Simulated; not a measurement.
**SrFeO3 (Pm-3m): Heisenberg exchange couplings, by script**

The task is the Heisenberg exchange couplings, for SrFeO3 (Pm-3m).

Computed with the Python package of the program. Level of theory: DFT LDA, plane waves, PAW.

## (1) The structure

Symmetry: Pm-3m, No. 221, cubic system. Conventional cell: a = 3.829 Å, b = 3.829 Å, c = 3.829 Å, α = 90.00°, β = 90.00°, γ = 90.00°. Around Sr (site symmetry m-3m) lie 12 O at 2.71 Å. Fe (site symmetry m-3m) is surrounded by 6 O at 1.91 Å. O (site symmetry 4/mmm) is surrounded by 2 Fe at 1.91 Å and 4 Sr at 2.71 Å.

The script holds or builds the structure itself.

## (2) The code

File jij_srfeo3.py:

```python
"""Pair couplings between the moments of SrFeO3."""

import dft as az
import numpy as np

FUNCTIONAL = "LDA"
KMESH = (8, 8, 8)
OCCUPATIONS = "fermi_dirac"
SMEARING_WIDTH = 0.05


def main() -> None:
    cell = (
        az.Lattice.cubic(3.82881379)
        .space_group(221)
        .atom("Sr", (0.0, 0.0, 0.0))
        .atom("Fe", (0.5, 0.5, 0.5))
        .atom("O", (0.0, 0.5, 0.5))
        .moments(Fe=3.5)
    )

    job = cell.calculation()
    job = job.functional(FUNCTIONAL).basis(38 * az.Ry)
    job = job.kpoints(*KMESH).occupations(OCCUPATIONS, width=SMEARING_WIDTH)
    job = job.spin("collinear")
    job = job.eigenstates(nscf_kmesh=(6, 6, 6))
    job = job.exchange_couplings(magnetic=["Fe"])
    couplings = job.run(threads=1, backend="cpu").exchange_couplings().to_plain()
    for atom in couplings["atoms"]:
        print(atom["site"]["symbol"], atom["role"], "moment", round(atom["moment_mub"], 3), "muB")
    shells = {}
    for pair in couplings["pairs"]:
        key = (pair["site"], pair["partner"], round(float(np.linalg.norm(pair["displacement_ang"])), 2))
        shells.setdefault(key, []).append(1000 * pair["coupling_ev"])
    print("site partner distance (A)  count  mean J (meV)")
    for (i, j, d), values in sorted(shells.items(), key=lambda item: item[0][2])[:8]:
        print(f"{i:4d} {j:7d} {d:12.2f} {len(values):6d} {np.mean(values):13.3f}")
    print("mean-field order:", couplings["mean_field_order"])


if __name__ == "__main__":
    main()
```

## (3) The run

Started as:

```
> python jij_srfeo3.py
```

The program printed:

```text
Sr relaxed moment 0.001 muB
Fe magnetic moment 3.076 muB
O relaxed moment 0.058 muB
O relaxed moment 0.058 muB
O relaxed moment 0.058 muB
site partner distance (A)  count  mean J (meV)
   1       1         3.83      6        26.066
   1       1         5.41     12        -0.083
   1       1         6.63      8        -0.235
   1       1         7.66      6        -1.075
   1       1         8.56     24        -0.372
   1       1         9.38     24        -0.005
   1       1        10.83     12         0.201
   1       1        11.49     30        -0.203
mean-field order: {'temperature_k': 1018.0104123952934, 'q_frac': [0.0, 0.0, 0.0]}
```

It took 49 s on 1 thread of Arm Neoverse V1, shared host; peak memory 0.76 GiB.

## (4) The run's own record

From the engine's report, whether the script printed it or not:

```tsv
item	value
SCF cycles in all	13
k-points solved	35
plane waves	1503
bands	29
valence electrons	44
free energy (eV)	-9533.05958
Fermi level (eV)	10.550
```

## (5) Outcome

| quantity | value |
| --- | --- |
| free energy | -9533.0596 eV (-1906.6119 eV/atom) |
| gap on the mesh | none |
| moment, net / absolute | 3.33 / 3.38 μB per cell |

In words: The mesh shows no gap. Caveats:
- For a metal this k-point mesh is coarse: on a finer one energies can move by several to tens of meV an atom and pressures by half a GPa or more, differences at one mesh by less.
- With one magnetic atom the cell can hold only ferromagnetic order.
- Without a Hubbard U or exact exchange, semilocal functionals often make such 3d compounds metallic or too weakly gapped.
- The structure comes from a database of computed cells and needn't be a stable or known phase.
- The couplings are those of E = -sum over i != j of J_ij e_i.e_j for unit vectors, so J > 0 favours parallel moments. Couplings oscillate with the k-mesh and hold for small turns from this magnetic state; mean-field temperatures overestimate ordering, and where the couplings favour a wavevector other than zero the state started from isn't the stable order.
